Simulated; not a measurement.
Program: an electronic-structure code.

The input (input.yaml):

```yaml
crystal:
  lattice:
    - [5.2812, 0.0, 0.0]
    - [0.0, 5.2812, 0.0]
    - [0.0, 0.0, 20.2421]
  atoms:
    - { symbol: Ca, position: [0.0, 0.0, 0.049402] }
    - { symbol: F, position: [0.75, 0.75, 0.1146274] }
    - { symbol: F, position: [0.25, 0.75, 0.1146274] }
    - { symbol: Ca, position: [0.5, 0.5, 0.049402] }
    - { symbol: F, position: [0.25, 0.25, 0.1146274] }
    - { symbol: F, position: [0.75, 0.25, 0.1146274] }
    - { symbol: Ca, position: [0.00036817, 0.499688, 0.19034877] }
    - { symbol: F, position: [0.75055256, 0.24951523, 0.25430239] }
    - { symbol: F, position: [0.25061467, 0.24971137, 0.25429068] }
    - { symbol: Ca, position: [0.50036493, -0.00031506, 0.19034828] }
    - { symbol: F, position: [0.25065735, 0.7494174, 0.25430372] }
    - { symbol: F, position: [0.75038023, 0.74947532, 0.25428641] }
    - { symbol: Ca, position: [0.0009237, -0.00078699, 0.33004545] }
    - { symbol: F, position: [0.75146718, 0.74933233, 0.39419978] }
    - { symbol: F, position: [0.25073936, 0.74944016, 0.39419399] }
    - { symbol: Ca, position: [0.50092635, 0.49921183, 0.3304484] }
    - { symbol: F, position: [0.25082123, 0.24869016, 0.39420172] }
    - { symbol: F, position: [0.75138432, 0.24877814, 0.39420362] }
    - { symbol: Ca, position: [0.00132832, 0.49885572, 0.47024282] }
    - { symbol: F, position: [0.75021948, 0.250002, 0.53370111] }
    - { symbol: F, position: [0.25267562, 0.2500706, 0.53369421] }
    - { symbol: Ca, position: [0.50135336, -0.00111119, 0.47024447] }
    - { symbol: F, position: [0.2527214, 0.74748736, 0.53368971] }
    - { symbol: F, position: [0.75014671, 0.74753709, 0.53369136] }
    - { symbol: Cu, position: [0.00147035, 0.99874511, 0.55490881], spin: -0.48 }
magnetization:
  spin_polarized: true
basis:
  ecutwfc: 420.0
kpoints:
  mp_grid: { grid: [2, 2, 1] }
hamiltonian:
  xc: pbe
  pseudopotentials: { kind: paw, paw: { folder: soft_1 } }
scf:
  occupations: { method: gaussian, width: 0.02 }
  lower_state_search: "off"
  max_iter: 61
neb:
  images: 2
  f_tol: 0.05
  max_iterations: 8
  order_check: false
  climbing: false
  constraints: [{ sites: [0, 1, 2, 3, 4, 5] }]
  final_atoms:
    - { symbol: Ca, position: [0.0, 0.0, 0.04940199] }
    - { symbol: F, position: [0.75, 0.75, 0.11462743] }
    - { symbol: F, position: [0.25, 0.75, 0.11462743] }
    - { symbol: Ca, position: [0.5, 0.5, 0.04940199] }
    - { symbol: F, position: [0.25, 0.25, 0.11462743] }
    - { symbol: F, position: [0.75, 0.25, 0.11462743] }
    - { symbol: Ca, position: [-9.532e-05, 0.49990468, 0.19453835] }
    - { symbol: F, position: [0.75037096, 0.25037096, 0.25323478] }
    - { symbol: F, position: [0.25024095, 0.24944388, 0.25736108] }
    - { symbol: Ca, position: [0.49985281, -0.00014719, 0.19460056] }
    - { symbol: F, position: [0.24935691, 0.74935691, 0.25324361] }
    - { symbol: F, position: [0.74944388, 0.75024095, 0.25736108] }
    - { symbol: Ca, position: [-0.00020952, -0.0002701, 0.33548188] }
    - { symbol: F, position: [0.75857392, 0.74068454, 0.40296068] }
    - { symbol: F, position: [0.26585403, 0.76585403, 0.3898381] }
    - { symbol: Ca, position: [0.4997299, 0.49979048, 0.33548188] }
    - { symbol: F, position: [0.24068454, 0.25857392, 0.40296068] }
    - { symbol: F, position: [0.73329673, 0.23329673, 0.38974684] }
    - { symbol: Ca, position: [-0.00064056, 0.49935944, 0.56785012] }
    - { symbol: F, position: [0.71220699, 0.21220699, 0.54057187] }
    - { symbol: F, position: [0.24804332, 0.25046306, 0.62541934] }
    - { symbol: Ca, position: [0.4996826, -0.0003174, 0.457135] }
    - { symbol: F, position: [0.28720592, 0.78720592, 0.5407512] }
    - { symbol: F, position: [0.75046306, 0.74804332, 0.62541934] }
    - { symbol: Cu, position: [6.49862623, 6.99862623, 6.61609147] }
```

Launched with:

```bash
$ dft run input.yaml --threads 4 --pin off --max-ram 10240MiB --backend cpu --events-out ev --progress --plain --runs-dir out
```

Question: Does this input run?

Answer: No converged result was reached.

```
[...]
Error: did not converge after 61 iterations: dr2 = 9.22e-3 (threshold 1.00e-7), under the density mixer `msr1`, which `scf.mixing.algorithm: auto` chose by the deck's other keys (type `scf.mixing.algorithm: msr1` to keep it); raise `scf.max_iter`, which need not help a stalled SCF, or adjust the mixing (`scf.mixing`) or, under a smearing, its width (`scf.occupations.width`, in either direction: another width is another result); this run sums exchange and correlation on more points than the …
```

Timing: the PBE path search behind this (25 atoms in its input) lasted 28 s of wall time on 4 threads of Arm Neoverse V2, with a peak memory of 1.6 GiB. The host was shared, and the program was a development build.
